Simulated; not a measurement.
# LiO: magnetic order and moments, part 2 of 4

Aim, for LiO: find which magnetic order is lowest, then compute exchange couplings.

DFT PBE, scalar-relativistic, plane waves, PAW. The steps go on from the part before.

### 4 Relaxation, start: ferromagnetic

Contents of input.yaml:

```yaml
crystal:
  lattice:
    - [2.538121, 0.0, 0.0]
    - [0.0, 2.538121, 0.0]
    - [0.0, 0.0, 2.538121]
  atoms:
    - { symbol: Li, position: [0.5, 0.5, 0.5] }
    - { symbol: O, position: [0.0, 0.0, 0.0], spin: 1.0 }
basis:
  ecutwfc: 420
kpoints:
  mp_grid: { grid: [16, 16, 16] }
hamiltonian:
  xc: pbe
scf:
  occupations: { method: gaussian, width: 0.1 }
  lower_state_search: "off"
output:
  forces: true
  stress: true
  eigenvalues: true
  populations: true
magnetization:
  spin_polarized: true
relax:
  adjacent_minimum: "off"
  f_tol: 0.01
  max_steps: 60
  cell: { stress_tol: 0.05 }
```

Run with:

```console
> dft run input.yaml --threads 1 --pin off --max-ram 2560MiB --backend cpu --events-out ev --progress --plain --runs-dir out
```

The program printed:

```text
Warning: RAYON_NUM_THREADS=1 ignored (pool sized by the plan → 1); use --threads N
Engine: dft, aarch64-unknown-linux-gnu
Pseudopotentials: kind: paw
Pseudopotential: Li, paw, valence charge 3, recommended cutoff 420 eV (normal), Li.paw
Pseudopotential: O, paw, valence charge 6, recommended cutoff 420 eV (normal), O.paw
Functional definition: PBE
  parameter kappa = 0.804
  parameter beta = 0.06672455060314922
  exchange = pbe_x(kappa = kappa, mu = beta*pi^2/3)
  correlation = pbe_c(beta = beta)
Crystal: 2 atoms, lattice volume = 16.351 Å³
Basis set: ecut = 420 eV, 305 PW (Γ), exchange–correlation on 36×36×36 points (8 copies of the dense FFT grid, shifted against one another)
Bands: 9, of which v1, the nominal top of the filled ones, is band 5 counted from 1 (4 counted from 0)
Symmetry: 48 space group operations
Space group: Pm-3m (ITA 221), of the structure as read, at distance tolerance 2.5e-5 Å
Magnetic group: BNS 221.92 (UNI 1594), of the structure as read, at distance tolerance 2.5e-5 Å
k-points: 165 of 4096
Non-local potential: Li, projectors of the file, l = 0: 3, l = 1: 2, l = 2: 1
Non-local potential: O, projectors of the file, l = 0: 2, l = 1: 2, l = 2: 1
PAW form: soft (Blöchl's): semilocal exchange-correlation on the pseudo side does not see the compensation charge
PAW one-centre angular grid: Li, 110 points (default); XC on 64 Gauss nodes
PAW one-centre angular grid: O, 110 points (default); XC on 64 Gauss nodes
Initial density: superposition of atomic densities (chi_scale 0.1, normalization cell, long waves kept (reshape's long-wave potential 0.00 eV rms))
Starting moments: Σ|m| = 1 μB on 1 of 2 sites
Initial wavefunctions: pseudopotential atomic-orbital guess
Functional: x = pbe(κ = 0.804, μ = 0.2195149727645171), c = pbe(β = 0.06672455060314922)
iter 1 solved again at ethr=1.75e-3 eV; its pass at ethr=3.10e-3 eV (dr2=1.57e-1 eV) is discarded
SCF iter   1: F=—  HF=-771.637452 eV  |F-HF|=—  |Δ(HF+E_count)|=         —  Δρ=2.68e-2 (↑1.94e-2 ↓2.68e-2)  dr2=1.62e-1  dr2_m=1.55e-2  M=0.962 μB ∫|m|=0.977 μB  β_m=1.00  ethr=1.75e-3  ⟨swp⟩=1.0  Hψ=23456  notcnv=0
preconditioner: auto → none  [metal: Δε(μ)=0.023 eV  Ē_g=19.015 eV  σ=0.100 eV  W_gap=0.13  n_scr=0 (ndim 8)  ℏωp=24.3 eV  f_vac=0.000  D(μ)=0.67/eV (n_scr^D=6)]
SCF iter   2: F=—  HF=-771.619212 eV  |F-HF|=—  |Δ(HF+E_count)|=   1.82e-2  Δρ=1.43e-2 (↑1.40e-2 ↓1.43e-2)  dr2=5.44e-2  dr2_m=3.95e-3  M=0.988 μB ∫|m|=1.015 μB  β_m=1.00  ethr=1.75e-3  ⟨swp⟩=2.1  Hψ=4514  notcnv=0
SCF iter   3: F=—  HF=-771.627218 eV  |F-HF|=—  |Δ(HF+E_count)|=   8.01e-3  Δρ=6.58e-3 (↑6.58e-3 ↓5.54e-3)  dr2=1.06e-2  dr2_m=4.82e-4  M=0.998 μB ∫|m|=1.027 μB  β_m=1.00  ethr=6.04e-4  ⟨swp⟩=2.0  Hψ=4319  notcnv=0
SCF iter   4: F=—  HF=-771.635708 eV  |F-HF|=—  |Δ(HF+E_count)|=   8.49e-3  Δρ=9.34e-4 (↑7.60e-4 ↓9.34e-4)  dr2=2.24e-4  dr2_m=2.04e-5  M=0.999 μB ∫|m|=1.029 μB  β_m=1.00  ethr=1.18e-4  ⟨swp⟩=2.4  Hψ=5563  notcnv=0  defer=2
SCF iter   5: F=—  HF=-771.639291 eV  |F-HF|=—  |Δ(HF+E_count)|=   3.58e-3  Δρ=6.15e-4 (↑4.96e-4 ↓6.15e-4)  dr2=9.16e-5  dr2_m=6.69e-6  M=0.999 μB ∫|m|=1.031 μB  β_m=0.30  ethr=2.49e-6  ⟨swp⟩=2.0  Hψ=3946  notcnv=0  defer=2
Mixer restart at iter 5: flushing history
spin-set hold released at iteration 5 (site moments contracting): the magnetisation degrees of freedom join the quasi-Newton model from the next iteration; the mixer history was flushed
SCF iter   6: F=—  HF=-771.641282 eV  |F-HF|=—  |Δ(HF+E_count)|=   1.99e-3  Δρ=4.98e-4 (↑3.63e-4 ↓4.98e-4)  dr2=4.49e-5  dr2_m=1.01e-5  M=0.999 μB ∫|m|=1.031 μB  β_m=0.65  ethr=1.02e-6  ⟨swp⟩=2.5  Hψ=3991  notcnv=0  defer=2
SCF iter   7: F=—  HF=-771.643295 eV  |F-HF|=—  |Δ(HF+E_count)|=   2.01e-3  Δρ=2.10e-4 (↑1.13e-4 ↓2.10e-4)  dr2=1.58e-6  dr2_m=3.84e-6  M=1.000 μB ∫|m|=1.033 μB  β_m=0.77  ethr=4.99e-7  ⟨swp⟩=2.1  Hψ=4252  notcnv=0  defer=2
SCF iter   8: F=—  HF=-771.643306 eV  |F-HF|=—  |Δ(HF+E_count)|=   1.06e-5  Δρ=1.34e-4 (↑1.34e-4 ↓3.71e-6)  dr2=1.94e-6  dr2_m=6.73e-7  M=1.000 μB ∫|m|=1.033 μB  β_m=0.72  ethr=1.75e-8  ⟨swp⟩=2.4  Hψ=4289  notcnv=0  defer=2
SCF iter   9: F=—  HF=-771.643306 eV  |F-HF|=—  |Δ(HF+E_count)|=   3.75e-7  Δρ=4.00e-5 (↑7.29e-6 ↓4.00e-5)  dr2=1.28e-7  dr2_m=8.38e-8  M=1.000 μB ∫|m|=1.033 μB  β_m=0.73  ethr=1.75e-8  ⟨swp⟩=2.1  Hψ=3970  notcnv=0  defer=2
iter 10 did not close the SCF: its close was put off until two iterations running show no level that it waits for move by more than its bar (scf_convergence_deferred on its scf_iter line)
SCF iter  10: F=-771.643306 eV  HF=-771.643306 eV  |F-HF|=7.43e-10  |Δ(HF+E_count)|=   1.88e-8  Δρ=6.30e-6 (↑1.82e-6 ↓6.30e-6)  dr2=2.58e-9  dr2_m=2.44e-9  M=1.000 μB ∫|m|=1.034 μB  β_m=0.79  ethr=1.11e-9  ⟨swp⟩=3.7  Hψ=9748  notcnv=0
iter 11 did not close the SCF: its close was put off until two iterations running show no level that it waits for move by more than its bar (scf_convergence_deferred on its scf_iter line)
SCF iter  11: F=-771.643306 eV  HF=-771.643306 eV  |F-HF|=1.42e-11  |Δ(HF+E_count)|=  9.89e-10  Δρ=5.19e-7 (↑2.60e-7 ↓5.19e-7)  dr2=1.41e-11  dr2_m=2.10e-11  M=1.000 μB ∫|m|=1.034 μB  β_m=0.88  ethr=2.87e-11  ⟨swp⟩=1.0  Hψ=7935  notcnv=0
SCF iter  12: F=-771.643306 eV  HF=-771.643306 eV  |F-HF|=1.14e-13  |Δ(HF+E_count)|=  2.69e-11  Δρ=3.26e-8 (↑2.09e-8 ↓3.26e-8)  dr2=6.09e-14  dr2_m=9.57e-14  M=1.000 μB ∫|m|=1.034 μB  ethr=1.00e-12  ⟨swp⟩=1.0  Hψ=7727  notcnv=0
the search or the solves at the SCF's close seem to have found levels that the self-consistency loop had missed (the run counts 2). By its estimate they hold under 1e-12 electrons; where the run keeps them, the occupations were computed again with them
SCF 1 converged in 12 iterations: F = -771.643306 eV  dr2 = 6.09e-14
relax step   1: F+E_penalty+E_count = -771.64330563 eV  Δ(F+E_penalty+E_count) = +0.000e0 eV  max|allowed force component| = 1.832e-30 eV/Å  Δτ_max = 0.0000 Å  P = -0.797 GPa  Ω = 16.351 Å³  (12 SCF iters, dr2 threshold 1.00e-7 eV, accepted)
Crystal: 2 atoms, lattice volume = 16.285 Å³
Initial density: handed on by an earlier stage of this run
Starting moments: Σ|m| = 1 μB on 1 of 2 sites; this step starts from the density that it was given
Initial wavefunctions: those handed on with the density
iter 1 solved again at ethr=3.97e-8 eV; its pass at ethr=3.10e-3 eV (dr2=3.58e-6 eV) is discarded
SCF iter   1: F=—  HF=-771.643863 eV  |F-HF|=—  |Δ(HF+E_count)|=         —  Δρ=1.43e-4 (↑1.43e-4 ↓7.99e-5)  dr2=3.27e-6  dr2_m=4.93e-7  M=1.000 μB ∫|m|=1.033 μB  β_m=0.30  ethr=3.97e-8  ⟨swp⟩=2.3  Hψ=22528  notcnv=0
preconditioner: auto → none  [metal: Δε(μ)=0.021 eV  Ē_g=19.610 eV  σ=0.100 eV  W_gap=0.12  n_scr=0 (ndim 8)  ℏωp=24.3 eV  f_vac=0.000  D(μ)=0.43/eV (n_scr^D=0)]
SCF iter   2: F=—  HF=-771.643861 eV  |F-HF|=—  |Δ(HF+E_count)|=   1.16e-6  Δρ=7.20e-5 (↑7.20e-5 ↓4.88e-5)  dr2=5.95e-7  dr2_m=2.53e-7  M=1.000 μB ∫|m|=1.033 μB  β_m=0.42  ethr=3.63e-8  ⟨swp⟩=2.0  Hψ=3969  notcnv=0
iter 3 did not close the SCF: its close was put off for a magnetic moment that had not settled (scf_convergence_deferred on its scf_iter line)
SCF iter   3: F=-771.643861 eV  HF=-771.643861 eV  |F-HF|=2.42e-9  |Δ(HF+E_count)|=   3.27e-7  Δρ=2.62e-5 (↑2.62e-5 ↓2.30e-5)  dr2=4.81e-8  dr2_m=6.32e-8  M=1.000 μB ∫|m|=1.033 μB  β_m=0.57  ethr=2.22e-9  ⟨swp⟩=4.0  Hψ=13131  notcnv=0
SCF iter   4: F=-771.643861 eV  HF=-771.643861 eV  |F-HF|=2.07e-9  |Δ(HF+E_count)|=   2.08e-8  Δρ=5.72e-6 (↑4.39e-6 ↓5.72e-6)  dr2=1.03e-9  dr2_m=3.44e-9  M=1.000 μB ∫|m|=1.033 μB  ethr=5.34e-10  ⟨swp⟩=1.1  Hψ=8745  notcnv=0
SCF 2 converged in 4 iterations: F = -771.643861 eV  dr2 = 1.03e-9
relax step   2: F+E_penalty+E_count = -771.64386117 eV  Δ(F+E_penalty+E_count) = -5.555e-4 eV  max|allowed force component| = 2.095e-31 eV/Å  Δτ_max = 0.0000 Å  P = -0.448 GPa  Ω = 16.285 Å³  energy of the carried Pulay correction = +2.988e-4 eV  (4 SCF iters, dr2 threshold 2.00e-7 eV, accepted)
Crystal: 2 atoms, lattice volume = 16.201 Å³
iter 1 solved again at ethr=6.53e-8 eV; its pass at ethr=3.10e-3 eV (dr2=5.88e-6 eV) is discarded
SCF iter   1: F=—  HF=-771.644363 eV  |F-HF|=—  |Δ(HF+E_count)|=         —  Δρ=1.86e-4 (↑1.86e-4 ↓1.01e-4)  dr2=5.41e-6  dr2_m=8.68e-7  M=1.000 μB ∫|m|=1.032 μB  β_m=0.30  ethr=6.53e-8  ⟨swp⟩=2.3  Hψ=22579  notcnv=0
preconditioner: auto → none  [metal: Δε(μ)=0.021 eV  Ē_g=19.662 eV  σ=0.100 eV  W_gap=0.12  n_scr=0 (ndim 8)  ℏωp=24.4 eV  f_vac=0.000  D(μ)=0.43/eV (n_scr^D=0)]
SCF iter   2: F=—  HF=-771.644361 eV  |F-HF|=—  |Δ(HF+E_count)|=   1.84e-6  Δρ=9.42e-5 (↑9.42e-5 ↓6.24e-5)  dr2=9.61e-7  dr2_m=4.48e-7  M=1.000 μB ∫|m|=1.033 μB  β_m=0.42  ethr=6.01e-8  ⟨swp⟩=2.0  Hψ=3983  notcnv=0
iter 3 did not close the SCF: its close was put off for a magnetic moment that had not settled (scf_convergence_deferred on its scf_iter line)
SCF iter   3: F=-771.644360 eV  HF=-771.644360 eV  |F-HF|=1.22e-8  |Δ(HF+E_count)|=   4.65e-7  Δρ=3.48e-5 (↑3.48e-5 ↓3.05e-5)  dr2=7.73e-8  dr2_m=1.14e-7  M=1.000 μB ∫|m|=1.033 μB  β_m=0.58  ethr=2.22e-9  ⟨swp⟩=4.1  Hψ=13190  notcnv=0
SCF iter   4: F=-771.644360 eV  HF=-771.644360 eV  |F-HF|=3.05e-9  |Δ(HF+E_count)|=   5.37e-8  Δρ=7.63e-6 (↑5.69e-6 ↓7.63e-6)  dr2=1.74e-9  dr2_m=5.98e-9  M=1.000 μB ∫|m|=1.033 μB  ethr=8.59e-10  ⟨swp⟩=1.1  Hψ=8745  notcnv=0
SCF 3 converged in 4 iterations: F = -771.644360 eV  dr2 = 1.74e-9
relax step   3: F+E_penalty+E_count = -771.64436045 eV  Δ(F+E_penalty+E_count) = -4.993e-4 eV  max|allowed force component| = 1.282e-30 eV/Å  Δτ_max = 0.0000 Å  P = +0.004 GPa  Ω = 16.201 Å³  energy of the carried Pulay correction = +6.812e-4 eV  (4 SCF iters, dr2 threshold 2.00e-7 eV, accepted)
Initial wavefunctions: pseudopotential atomic-orbital guess (no wavefunctions were taken with the density)
iter 1 solved again at ethr=2.16e-6 eV; its pass at ethr=3.10e-3 eV (dr2=1.94e-4 eV) is discarded
SCF iter   1: F=—  HF=-771.643692 eV  |F-HF|=—  |Δ(HF+E_count)|=         —  Δρ=5.45e-5 (↑5.45e-5 ↓3.09e-5)  dr2=1.74e-7  dr2_m=2.87e-8  M=1.000 μB ∫|m|=1.033 μB  β_m=0.30  ethr=2.16e-6  ⟨swp⟩=1.8  Hψ=24080  notcnv=0
eigensolver tolerance schedule: the retry pair's looser diagonalisation over-reported the residual by 1114.44 of it (diagonalisation noise at 3.47 of the residual, at the tolerance the schedule requests for it); recorded, not acted on — ethr = c·dr2/N_el stays at c = 1.0e-1
preconditioner: auto → none  [metal: Δε(μ)=0.021 eV  Ē_g=19.662 eV  σ=0.100 eV  W_gap=0.12  n_scr=0 (ndim 8)  ℏωp=24.4 eV  f_vac=0.000  D(μ)=0.42/eV (n_scr^D=0)]
SCF iter   2: F=—  HF=-771.643693 eV  |F-HF|=—  |Δ(HF+E_count)|=   2.77e-7  Δρ=3.59e-5 (↑3.59e-5 ↓1.88e-5)  dr2=6.14e-8  dr2_m=1.41e-8  M=1.000 μB ∫|m|=1.033 μB  β_m=0.50  ethr=1.93e-9  ⟨swp⟩=2.2  Hψ=4035  notcnv=0
SCF iter   3: F=—  HF=-771.643693 eV  |F-HF|=—  |Δ(HF+E_count)|=   1.42e-7  Δρ=9.12e-6 (↑9.12e-6 ↓5.02e-6)  dr2=3.61e-9  dr2_m=1.25e-9  M=1.000 μB ∫|m|=1.033 μB  β_m=0.55  ethr=6.82e-10  ⟨swp⟩=2.3  Hψ=4028  notcnv=0
SCF iter   4: F=—  HF=-771.643693 eV  |F-HF|=—  |Δ(HF+E_count)|=   1.23e-8  Δρ=1.04e-6 (↑1.04e-6 ↓6.71e-7)  dr2=3.59e-11  dr2_m=7.74e-11  M=1.000 μB ∫|m|=1.033 μB  β_m=0.77  ethr=4.01e-11  ⟨swp⟩=2.0  Hψ=4112  notcnv=0
SCF iter   5: F=-771.643693 eV  HF=-771.643693 eV  |F-HF|=6.82e-13  |Δ(HF+E_count)|=  7.29e-11  Δρ=1.67e-7 (↑8.95e-8 ↓1.67e-7)  dr2=1.16e-12  dr2_m=2.22e-12  M=1.000 μB ∫|m|=1.033 μB  ethr=1.00e-12  ⟨swp⟩=4.2  Hψ=8610  notcnv=0
SCF 4 converged in 5 iterations: F = -771.643693 eV  dr2 = 1.16e-12
relax step   4: F+E_penalty+E_count = -771.64369289 eV  Δ(F+E_penalty+E_count) = +6.676e-4 eV  max|allowed force component| = 1.611e-30 eV/Å  Δτ_max = 0.0000 Å  P = -0.071 GPa  Ω = 16.201 Å³  stress off target by 7.05e-2 GPa  SCF on the basis re-selected at this cell (its energy is not comparable with the rows above)  (5 SCF iters)
basis re-selected at this cell: Δ(F+E_penalty+E_count) = +6.676e-4 eV, ΔP = -0.075 GPa vs the last step (what re-selecting the basis moved, of the pressure what is left beyond the Pulay correction that the steps carried, after the strain that the cell walked since its last selection, with what the two solves' SCF thresholds leave and, on support functions, any second-order correction that the steps lacked; it is no measure of the basis error at this ecutwfc). This SCF's stress stands 7.05e-2 GPa from its target on what of the cell is left free (relax.cell.stress_tol is 5.00e-2 GPa) and its largest allowed force component is 1.61e-30 eV/Å (relax.f_tol is 1.00e-2 eV/Å): not within both, so this SCF does not close the relaxation
Crystal: 2 atoms, lattice volume = 16.188 Å³
iter 1 solved again at ethr=1.56e-9 eV; its pass at ethr=3.10e-3 eV (dr2=1.40e-7 eV) is discarded
SCF iter   1: F=—  HF=-771.643753 eV  |F-HF|=—  |Δ(HF+E_count)|=         —  Δρ=2.77e-5 (↑2.77e-5 ↓1.58e-5)  dr2=1.27e-7  dr2_m=1.73e-8  M=1.000 μB ∫|m|=1.033 μB  β_m=0.30  ethr=1.56e-9  ⟨swp⟩=2.3  Hψ=22441  notcnv=0
preconditioner: auto → none  [metal: Δε(μ)=0.021 eV  Ē_g=19.670 eV  σ=0.100 eV  W_gap=0.12  n_scr=0 (ndim 8)  ℏωp=24.4 eV  f_vac=0.000  D(μ)=0.42/eV (n_scr^D=0)]
SCF iter   2: F=—  HF=-771.643753 eV  |F-HF|=—  |Δ(HF+E_count)|=   4.48e-8  Δρ=1.38e-5 (↑1.38e-5 ↓9.35e-6)  dr2=2.25e-8  dr2_m=8.82e-9  M=1.000 μB ∫|m|=1.033 μB  β_m=0.42  ethr=1.41e-9  ⟨swp⟩=2.0  Hψ=3971  notcnv=0
SCF iter   3: F=-771.643753 eV  HF=-771.643753 eV  |F-HF|=1.85e-10  |Δ(HF+E_count)|=   1.24e-8  Δρ=5.00e-6 (↑5.00e-6 ↓4.45e-6)  dr2=1.83e-9  dr2_m=2.27e-9  M=1.000 μB ∫|m|=1.033 μB  ethr=1.38e-10  ⟨swp⟩=3.0  Hψ=7245  notcnv=0
SCF 5 converged in 3 iterations: F = -771.643753 eV  dr2 = 1.83e-9
relax step   5: F+E_penalty+E_count = -771.64375341 eV  Δ(F+E_penalty+E_count) = -6.053e-5 eV  max|allowed force component| = 2.432e-30 eV/Å  Δτ_max = 0.0000 Å  P = -0.005 GPa  Ω = 16.188 Å³  energy of the carried Pulay correction = +5.757e-5 eV  (3 SCF iters, dr2 threshold 1.24e-8 eV, accepted)
iter 1 solved again at ethr=2.23e-6 eV; its pass at ethr=3.10e-3 eV (dr2=2.01e-4 eV) is discarded
SCF iter   1: F=—  HF=-771.643744 eV  |F-HF|=—  |Δ(HF+E_count)|=         —  Δρ=5.01e-6 (↑5.01e-6 ↓4.04e-6)  dr2=1.70e-9  dr2_m=2.20e-9  M=1.000 μB ∫|m|=1.033 μB  β_m=0.30  ethr=2.23e-6  ⟨swp⟩=1.8  Hψ=24080  notcnv=0
eigensolver tolerance schedule: the retry pair's looser diagonalisation over-reported the residual by 117803.88 of it (diagonalisation noise at an unbounded share of the residual, at the tolerance the schedule requests for it); recorded, not acted on — ethr = c·dr2/N_el stays at c = 1.0e-1
SCF iter   2: F=—  HF=-771.643744 eV  |F-HF|=—  |Δ(HF+E_count)|=   4.53e-7  Δρ=3.52e-6 (↑3.52e-6 ↓3.40e-6)  dr2=8.04e-10  dr2_m=1.35e-9  M=1.000 μB ∫|m|=1.033 μB  β_m=0.65  ethr=1.89e-11  ⟨swp⟩=2.9  Hψ=4942  notcnv=0
SCF iter   3: F=—  HF=-771.643744 eV  |F-HF|=—  |Δ(HF+E_count)|=   1.07e-9  Δρ=2.13e-6 (↑2.13e-6 ↓7.05e-7)  dr2=1.03e-9  dr2_m=8.89e-11  M=1.000 μB ∫|m|=1.033 μB  β_m=0.54  ethr=8.93e-12  ⟨swp⟩=2.0  Hψ=4452  notcnv=0
SCF iter   4: F=—  HF=-771.643744 eV  |F-HF|=—  |Δ(HF+E_count)|=  2.23e-10  Δρ=6.76e-7 (↑6.76e-7 ↓2.78e-7)  dr2=9.12e-11  dr2_m=1.40e-11  M=1.000 μB ∫|m|=1.033 μB  β_m=0.68  ethr=8.93e-12  ⟨swp⟩=2.2  Hψ=4024  notcnv=0
SCF iter   5: F=-771.643744 eV  HF=-771.643744 eV  |F-HF|=1.82e-12  |Δ(HF+E_count)|=  2.72e-11  Δρ=2.19e-7 (↑2.19e-7 ↓1.30e-7)  dr2=2.80e-12  dr2_m=3.60e-12  M=1.000 μB ∫|m|=1.033 μB  ethr=1.00e-12  ⟨swp⟩=3.0  Hψ=10173  notcnv=0
SCF 6 converged in 5 iterations: F = -771.643744 eV  dr2 = 2.80e-12
relax step   6: F+E_penalty+E_count = -771.64374411 eV  Δ(F+E_penalty+E_count) = +9.303e-6 eV  max|allowed force component| = 1.068e-30 eV/Å  Δτ_max = 0.0000 Å  P = -0.007 GPa  Ω = 16.188 Å³  stress off target by 7.33e-3 GPa  SCF on the basis re-selected at this cell (its energy is not comparable with the rows above)  (5 SCF iters)
basis re-selected at this cell: Δ(F+E_penalty+E_count) = +9.303e-6 eV, ΔP = -0.002 GPa vs the last step (what re-selecting the basis moved, of the pressure what is left beyond the Pulay correction that the steps carried, after the strain that the cell walked since its last selection, with what the two solves' SCF thresholds leave and, on support functions, any second-order correction that the steps lacked; it is no measure of the basis error at this ecutwfc). This SCF's stress stands 7.33e-3 GPa from its target on what of the cell is left free (relax.cell.stress_tol is 5.00e-2 GPa) and its largest allowed force component is 1.07e-30 eV/Å (relax.f_tol is 1.00e-2 eV/Å): within both
SCF converged after 5 iterations
Magnetization: 0.9995 μB (4.9998 up, 4.0002 down)
Absolute magnetization: 1.0326 μB (∫|ρ↑−ρ↓|, with the PAW one-centre terms)
Spin contamination: 0.0052 ħ² per cell (⟨S²⟩ above its minimum at these occupations)
Per-site moments (μB) at R_I (Å): [(-0.0061340488560370195, 0.9036885250486095), (0.9659652084878267, 0.9036885250486095)]
Free energy (F): -771.643744 eV
Harris-Foulkes:  -771.643744 eV  (|F-HF|=1.82e-12)
Internal energy: -771.641620 eV  (E = F + TS)
E sigma→0 (E₀):  -771.642682 eV
Entropy (-TS):   -0.002124 eV (-1.062 meV/atom)
Fermi energy:    3.832977 eV
--- Per-component energies (eV) ---
  E_band       = -96.319845
  E_kinetic    = 194.479626
  E_local      = -395.954008  (includes V_loc(G=0)·N_el)
  E_nonlocal   = 15.715348
  E_hartree    = 122.309694
  E_xc         = -84.208393
  E_vxc        = -107.516921  (∫ρ·V_xc dr)
  E_paw        = -178.427059  (= ΣΔE_a)
  E_vpaw       = -47.665592  (= ΣTr[D̂ρ^β])
  E_aug_tail   = 0.002326  (compensation charges beyond the density's cutoff)
  E_ewald      = -445.559154
  E_smearing   = -0.002124  (= −TS)
  E_closure    = 0.000000  (closes the sum)
  Σ components = -771.643744   (vs F -771.643744, Δ=0.00e0)
--- Forces (eV/Å), atoms counted from 1 ---
  atom   1  Li     0.00000000    -0.00000000    -0.00000000
  atom   2  O      0.00000000     0.00000000     0.00000000
  max |Σ_I F_I| component: 2.07e-30 eV/Å
--- Stress (GPa, compression-positive) ---
       -0.007330      -0.000000       0.000000
       -0.000000      -0.007330       0.000000
        0.000000       0.000000      -0.007330
  P = ⅓ Tr σ = -0.0073 GPa (-0.073 kbar)
--- Band table (eV; the first three rows and the last of 330) ---
  k-point 0 ↑: bands = ["-39.6689", "-14.5889", "2.7913", "2.7913", "2.7913", "12.2575", "20.8597", "20.8597", "24.3350"]
  k-point 1 ↑: bands = ["-39.6668", "-14.5617", "2.6076", "2.8106", "2.8106", "12.3472", "20.4962", "20.9498", "24.2884"]
  k-point 2 ↑: bands = ["-39.6608", "-14.4832", "2.1140", "2.8662", "2.8662", "12.5690", "19.8137", "21.2201", "24.1509"]
  k-point 164 ↓: bands = ["-39.5463", "-10.2572", "2.1630", "2.1630", "2.1630", "13.4186", "13.4186", "13.4186", "28.6274"]
--- Relaxed structure (4 steps of the walk, 4 accepted, 2 SCFs on fresh bases) ---
  F+E_penalty+E_count = -771.64374411 eV   max|allowed force component| = 1.068e-30 eV/Å   (the final SCF, on the basis selected at the relaxed cell)
  cell:  # Å, volume = 16.1880 Å³
    - [2.5296718215776517, 5.73766629265364e-34, 1.4043239177823593e-35]
    - [4.453712996395482e-34, 2.5296718215776517, 0.0]
    - [1.4043239177823593e-35, 0.0, 2.5296718215776517]
  atoms:
    - { symbol: Li, position: [0.49999999999999994, 0.49999999999999994, 0.49999999999999994] }
    - { symbol: O, position: [0.0, -2.875524650594576e-48, 7.41017059981543e-38] }
--- Löwdin populations: 2 sites ---
  site symbol       q [e]    m [muB]
     0     Li      2.2576    -0.0223
     1      O      6.6815     1.0352
  spilling = 0.006767 (of n_electrons = 9.000000)
```

Wall time 23 s (1 thread of Arm Neoverse V1, shared host); peak memory 0.3 GiB.

Relaxation path:

| step | energy from step 1 (eV/cell) | largest force component (eV/Å) | pressure (GPa) | volume (Å³) |
| --- | --- | --- | --- | --- |
| 1 | 0.0000 | 0.0000 | -0.80 | 16.35 |
| 2 | -0.0006 | 0.0000 | -0.45 | 16.28 |
| 3 | -0.0011 | 0.0000 | 0.00 | 16.20 |
| 4 | -0.0004 | 0.0000 | -0.07 | 16.20 |
| 5 | -0.0004 | 0.0000 | 0.00 | 16.19 |
| 6 | -0.0004 | 0.0000 | -0.01 | 16.19 |

Step 1 is the start. Steps 4, 6 each repeat the geometry before them on a plane-wave basis chosen anew, so the energy can jump there without any move.

|  | before | after | change |
| --- | --- | --- | --- |
| a (Å) | 2.538 | 2.530 | -0.3 % |
| b (Å) | 2.538 | 2.530 | -0.3 % |
| c (Å) | 2.538 | 2.530 | -0.3 % |
| volume (Å³/atom) | 8.18 | 8.09 | -1.0 % |
| shortest distance (Å) | 2.198 | 2.191 | -0.3 % |
| space group (0.01 Å) | Pm-3m | Pm-3m | same |

The run keeps the 48 symmetry operations of the start, so it could not have lowered the symmetry.

Result: -385.8213 eV/atom at zero smearing, volume 8.09 Å³/atom and no gap on the mesh. Site moments in spheres: O +0.97 μB; cell moment 1.00 μB.

(Continued in part 3 of 4.)
